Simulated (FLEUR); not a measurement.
# CaPb (P4/mmm) in FLEUR: notebook

One crystal, CaPb, is run at these levels: PBE; tasks: equation of state.

Program: FLEUR MaX-R8.1 (later development tree). These are calculated values, not measurements. Logs are shortened: lines on timing, memory, paths and dates and some standing lists are left out, and cuts for length are marked.

## Step 1: The structure

It takes space group P4/mmm (No. 123, tetragonal). The conventional cell has a = 3.567 Å, b = 3.567 Å, c = 4.628 Å, α = 90.00°, β = 90.00°, γ = 90.00°. Pb (site symmetry 4/mmm) has 8 Ca at 3.42 Å and 4 Pb at 3.57 Å as nearest neighbours. Ca (site symmetry 4/mmm) is surrounded by 8 Pb at 3.42 Å and 4 Ca at 3.57 Å.

The cell comes from a database or a generator and needn't be the stable form of this composition.

## Step 2: Equation of state, PBE, 27.67 Å³/atom (volume scaled by 0.94)

The input, inp.xml:

```xml
<?xml version="1.0" encoding="UTF-8" standalone="no"?>
<fleurInput fleurInputVersion="0.39">
   <comment>
      CaPb                                                                                                
   </comment>
   <calculationSetup>
      <cutoffs Kmax="4.1" Gmax="12.7" GmaxXC="12.7" numbands="0"/>
      <scfLoop itmax="60" minDistance="0.00001" maxIterBroyd="15" imix="Anderson" alpha="0.05" precondParam="0.0" spinf="2.0" sdNocoIR="T"/>
      <coreElectrons ctail="T" frcor="F" kcrel="0" coretail_lmax="0"/>
      <xcFunctional name="pbe" relativisticCorrections="F"/>
      <magnetism jspins="1"/>
      <soc l_soc="F" theta="0.0" phi="0.0" spav="F"/>
      <expertModes spex="0" secvar="F"/>
      <geometryOptimization l_f="F" forcealpha="1.0" forcemix="BFGS" epsdisp="0.0005" epsforce="0.0002"/>
      <ldaU l_linMix="F" mixParam="0.05" spinf="1.0"/>
   </calculationSetup>
   <cell>
      <bzIntegration valenceElectrons="30.0" mode="hist" fermiSmearingEnergy="0.00183747">
         <kPointListSelection listName="default-1"/>
         <!-- k-points included here -->
         <xi:include xmlns:xi="http://www.w3.org/2001/XInclude" href="kpts.xml"> </xi:include>
      </bzIntegration>
      <!-- symmetry operations included here -->
      <xi:include xmlns:xi="http://www.w3.org/2001/XInclude" href="sym.xml"> </xi:include>
      <bulkLattice scale="0.9795861087">
         <bravaisMatrix>
            <row-1>    6.7399644602328470     0.0000000000000000     0.0000000000000000</row-1>
            <row-2>    0.0000000000000000     6.7399644602328470     0.0000000000000000</row-2>
            <row-3>    0.0000000000000000     0.0000000000000000     8.7447301104301207</row-3>
         </bravaisMatrix>
      </bulkLattice>
   </cell>
   <atomSpecies>
      <species name="Lead (Pb)" element="Pb" atomicNumber="82">
         <mtSphere radius="2.66" gridPoints="879" logIncrement="0.015"/>
         <atomicCutoffs lmax="11" lnonsphr="8"/>
         <electronConfig flipSpins="F">
            <coreConfig>(1s1/2) (2s1/2) (2p1/2) (2p3/2) (3s1/2) (3p1/2) (3p3/2) (4s1/2) (3d3/2) (3d5/2) (4p1/2) (4p3/2) (4d3/2) (4d5/2) (4f5/2) (4f7/2) (5s1/2)</coreConfig>
            <valenceConfig>(5p1/2) (5p3/2) (6s1/2) (5d3/2) (5d5/2) (6p1/2) (6p3/2)</valenceConfig>
            <stateOccupation state="(6p1/2)" spinUp="0.333333" spinDown="0.333333"/>
            <stateOccupation state="(6p3/2)" spinUp="0.666667" spinDown="0.666667"/>
         </electronConfig>
         <energyParameters s="6" p="6" d="5" f="5"/>
         <lo type="SCLO" l="1" n="5" eDeriv="0"/>
         <lo type="SCLO" l="1" n="5" eDeriv="1"/>
         <lo type="SCLO" l="0" n="6" eDeriv="2"/>
         <lo type="SCLO" l="2" n="5" eDeriv="2"/>
         <lo type="SCLO" l="3" n="5" eDeriv="2"/>
      </species>
      <species name="Calcium (Ca)" element="Ca" atomicNumber="20">
         <mtSphere radius="2.66" gridPoints="879" logIncrement="0.014"/>
         <atomicCutoffs lmax="11" lnonsphr="8"/>
         <electronConfig flipSpins="F">
            <coreConfig>(1s1/2) (2s1/2) (2p1/2) (2p3/2)</coreConfig>
            <valenceConfig>(3s1/2) (3p1/2) (3p3/2) (4s1/2)</valenceConfig>
         </electronConfig>
         <energyParameters s="4" p="3" d="3" f="4"/>
         <lo type="SCLO" l="0" n="3" eDeriv="0"/>
         <lo type="HELO" l="1" n="4" eDeriv="0"/>
         <lo type="HELO" l="1" n="4" eDeriv="1"/>
         <lo type="SCLO" l="2" n="3" eDeriv="2"/>
         <lo type="SCLO" l="3" n="4" eDeriv="2"/>
      </species>
   </atomSpecies>
   <atomGroups>
      <atomGroup species="Lead (Pb)">
         <relPos label="                   1">1.000/2.000 1.000/2.000 1.000/2.000</relPos>
         <force calculate="T" relaxXYZ="TTT"/>
      </atomGroup>
      <atomGroup species="Calcium (Ca)">
         <relPos label="                   2">.0000000000 .0000000000 .0000000000</relPos>
         <force calculate="T" relaxXYZ="TTT"/>
      </atomGroup>
   </atomGroups>
   <output dos="F" band="F" slice="F">
      <checks vchk="F" cdinf="F"/>
      <bandDOS minEnergy="-.5*Htr" maxEnergy="0.5*Htr" sigma="0.015" storeEVData="T"/>
      <vacuumDOS vacdos="F" integ="F" star="F" nstars="0" locx1="0.0" locy1="0.0" locx2="0.0" locy2="0.0" nstm="0" tworkf="0.0"/>
      <unfoldingBand unfoldBand="F" supercellX="1" supercellY="1" supercellZ="1"/>
      <plotting iplot="0" polar="F">
         <plot TwoD="T" vec1="  1.0  0.0  0.0" vec2="  0.0  1.0  0.0" vec3="  0.0  0.0  1.0" zero="  0.0  0.0  0.0" file="plot"/>
      </plotting>
      <chargeDensitySlicing numkpt="0" minEigenval="0.0" maxEigenval="0.0" nnne="0" pallst="F"/>
      <specialOutput eonly="F"/>
      <moessbauerParams electricFieldGradient="T" isomerShift="T" coreHyperfine="T" valenceHyperfine="T"/>
      <magneticCircularDichroism mcd="F" energyLo="-10.0" energyUp="0.0"/>
   </output>
  <!-- We include the file relax.xml here to enable relaxations (see documentation) -->
  <xi:include xmlns:xi="http://www.w3.org/2001/XInclude" href="relax.xml"> <xi:fallback/> </xi:include>
</fleurInput>
```

Potentials or basis: all-electron, FLAPW.

The run is started by

```sh
$ inpgen -f crystal.txt -profile fastHighL
$ # inp.xml edited to the form shown
$ fleur_MPI
```

The log of the run:

```text
Welcome to FLEUR        (www.flapw.de)
      MaX-Release 8.1          (www.max-centre.eu)

 ========== k-point set info ==========
 Selected k-point list: default-1
 k-point list type: mesh
 8 x 8 x 6
 Number of k points: 60

 ------------Calculation Setup---------------------------
 Number of MPI-tasks      :            1
 Number of PE/node        :            1
 Number of OMP-threads    :            1
 Most efficient MPI parallelization for:
           1           2           3           4           5           6          10          12          15          20          30          60
 Additional eigenvalue parallelization possible
 Number of basis functions:          514
 Approximate size of matrices (H+S) per k-point:         0.004 GB
 --------------------------------------------------------
 Iteration:     1   Distance:       8.67789095 me/bohr^3
 Iteration:     2   Distance:       8.13869413 me/bohr^3
 Iteration:     3   Distance:       3.12419555 me/bohr^3
 Iteration:     4   Distance:       0.42817228 me/bohr^3
 Iteration:     5   Distance:       0.27011649 me/bohr^3
 Iteration:     6   Distance:       0.04564783 me/bohr^3
 Iteration:     7   Distance:       0.04040115 me/bohr^3
 Iteration:     8   Distance:       0.02197218 me/bohr^3
 Iteration:     9   Distance:       0.00441953 me/bohr^3
 Iteration:    10   Distance:       0.00334423 me/bohr^3
 Iteration:    11   Distance:       0.00039744 me/bohr^3
 Iteration:    12   Distance:       0.00007592 me/bohr^3
 Iteration:    13   Distance:       0.00006882 me/bohr^3
 Iteration:    14   Distance:       0.00001221 me/bohr^3
 Iteration:    15   Distance:       0.00000180 me/bohr^3

 ********************************************************************
 Run finished successfully
 Stop message:
   all done
 ********************************************************************
```

It took 62 s on 1 thread of Intel Xeon Platinum 8488C (Sapphire Rapids), shared host; peak memory 0.09 GiB.

What came out:

```
Free energy                                           : -588003.0164 eV
Band gap on the k mesh                                : none (metal or under the smearing width)
Valence electrons inside the program's atomic spheres : Pb 18.19; Ca 8.49 (radii Pb 2.66, Ca 2.66 bohr)
```

## Step 3: Equation of state, PBE, 28.26 Å³/atom (volume scaled by 0.96)

Changes to inp.xml since step 2:

```diff
@@ -24,3 +24,3 @@
       <xi:include xmlns:xi="http://www.w3.org/2001/XInclude" href="sym.xml"> </xi:include>
-      <bulkLattice scale="0.9795861087">
+      <bulkLattice scale="0.9864848297">
          <bravaisMatrix>
```

Potentials or basis: all-electron, FLAPW.

The run is started by

```sh
$ inpgen -f crystal.txt -profile fastHighL
$ # inp.xml edited to the form shown
$ fleur_MPI
```

Run time: 64 s. Hardware: 1 thread of Intel Xeon Platinum 8488C (Sapphire Rapids), shared host; peak memory 0.09 GiB.

The run converged. Its results:

```
Free energy                                           : -588003.0390 eV
Band gap on the k mesh                                : none (metal or under the smearing width)
Valence electrons inside the program's atomic spheres : Pb 18.17; Ca 8.48 (radii Pb 2.66, Ca 2.66 bohr)
```

## Step 4: Equation of state, PBE, 28.84 Å³/atom (volume scaled by 0.98)

Changes to inp.xml since step 3:

```diff
@@ -24,3 +24,3 @@
       <xi:include xmlns:xi="http://www.w3.org/2001/XInclude" href="sym.xml"> </xi:include>
-      <bulkLattice scale="0.9864848297">
+      <bulkLattice scale="0.9932883884">
          <bravaisMatrix>
```

The run is started by

```sh
$ inpgen -f crystal.txt -profile fastHighL
$ # inp.xml edited to the form shown
$ fleur_MPI
```

Wall time 66 s (1 thread of Intel Xeon Platinum 8488C (Sapphire Rapids), shared host); peak memory 0.09 GiB.

The run converged. Its results:

```
Free energy                                           : -588003.0547 eV
Band gap on the k mesh                                : none (metal or under the smearing width)
Valence electrons inside the program's atomic spheres : Pb 18.16; Ca 8.46 (radii Pb 2.66, Ca 2.66 bohr)
```

## Step 5: Equation of state, PBE, 29.43 Å³/atom

Changes to inp.xml since step 4:

```diff
@@ -24,3 +24,3 @@
       <xi:include xmlns:xi="http://www.w3.org/2001/XInclude" href="sym.xml"> </xi:include>
-      <bulkLattice scale="0.9932883884">
+      <bulkLattice scale="1.0000000000">
          <bravaisMatrix>
```

The run is started by

```sh
$ inpgen -f crystal.txt -profile fastHighL
$ # inp.xml edited to the form shown
$ fleur_MPI
```

Wall time 68 s (1 thread of Intel Xeon Platinum 8488C (Sapphire Rapids), shared host); peak memory 0.09 GiB.

Results (log left out):

```yaml
Free_energy: -588003.0642 eV
Band_gap_on_the_k_mesh: none (metal or under the smearing width)
Valence_electrons_inside_the_program's_atomic_spheres: Pb 18.14; Ca 8.45 (radii Pb 2.66, Ca 2.66 bohr)
```

## Step 6: Equation of state, PBE, 30.02 Å³/atom (volume scaled by 1.02)

Changes to inp.xml since step 5:

```diff
@@ -24,3 +24,3 @@
       <xi:include xmlns:xi="http://www.w3.org/2001/XInclude" href="sym.xml"> </xi:include>
-      <bulkLattice scale="1.0000000000">
+      <bulkLattice scale="1.0066227096">
          <bravaisMatrix>
```

Potentials or basis: all-electron, FLAPW.

The run is started by

```sh
$ inpgen -f crystal.txt -profile fastHighL
$ # inp.xml edited to the form shown
$ fleur_MPI
```

Wall time 71 s (1 thread of Intel Xeon Platinum 8488C (Sapphire Rapids), shared host); peak memory 0.09 GiB.

The run converged. Its results:

```
Free energy                                           : -588003.0681 eV
Band gap on the k mesh                                : none (metal or under the smearing width)
Valence electrons inside the program's atomic spheres : Pb 18.13; Ca 8.43 (radii Pb 2.66, Ca 2.66 bohr)
```

## Step 7: Equation of state, PBE, 30.61 Å³/atom (volume scaled by 1.04)

Changes to inp.xml since step 6:

```diff
@@ -24,3 +24,3 @@
       <xi:include xmlns:xi="http://www.w3.org/2001/XInclude" href="sym.xml"> </xi:include>
-      <bulkLattice scale="1.0066227096">
+      <bulkLattice scale="1.0131594038">
          <bravaisMatrix>
```

The run is started by

```sh
$ inpgen -f crystal.txt -profile fastHighL
$ # inp.xml edited to the form shown
$ fleur_MPI
```

Run time: 72 s. Hardware: 1 thread of Intel Xeon Platinum 8488C (Sapphire Rapids), shared host; peak memory 0.09 GiB.

It converged, with:

```
Free energy                                           : -588003.0669 eV
Band gap on the k mesh                                : none (metal or under the smearing width)
Valence electrons inside the program's atomic spheres : Pb 18.12; Ca 8.42 (radii Pb 2.66, Ca 2.66 bohr)
```

## Step 8: Equation of state, PBE, 31.20 Å³/atom (volume scaled by 1.06)

Changes to inp.xml since step 7:

```diff
@@ -24,3 +24,3 @@
       <xi:include xmlns:xi="http://www.w3.org/2001/XInclude" href="sym.xml"> </xi:include>
-      <bulkLattice scale="1.0131594038">
+      <bulkLattice scale="1.0196128224">
          <bravaisMatrix>
```

The run is started by

```sh
$ inpgen -f crystal.txt -profile fastHighL
$ # inp.xml edited to the form shown
$ fleur_MPI
```

Run time: 73 s. Hardware: 1 thread of Intel Xeon Platinum 8488C (Sapphire Rapids), shared host; peak memory 0.09 GiB.

The run converged. Its results:

```yaml
Free_energy: -588003.0611 eV
Band_gap_on_the_k_mesh: none (metal or under the smearing width)
Valence_electrons_inside_the_program's_atomic_spheres: Pb 18.11; Ca 8.41 (radii Pb 2.66, Ca 2.66 bohr)
```

## Step 9: Equation of state, PBE

Potentials or basis: all-electron, FLAPW.

No new run: the results of the series are fitted here.

Results:

```
Equilibrium volume                        : 30.17 Å³/atom
Bulk modulus at fixed shape and positions : 34 GPa
Pressure derivative of the bulk modulus   : 4.3
```

Energy against volume, from the lowest point:
```tsv
volume (Å³/atom)	energy (meV/atom)
27.667	25.83
28.256	14.52
28.844	6.67
29.433	1.93
30.022	0.00
30.610	0.60
31.199	3.49
```

Caveat: the cell was scaled at fixed shape and fractional positions, which overstates the stiffness of a crystal with free parameters, most of all of layers and chains. The run has no spin-orbit coupling, so splittings on Pb are missing.
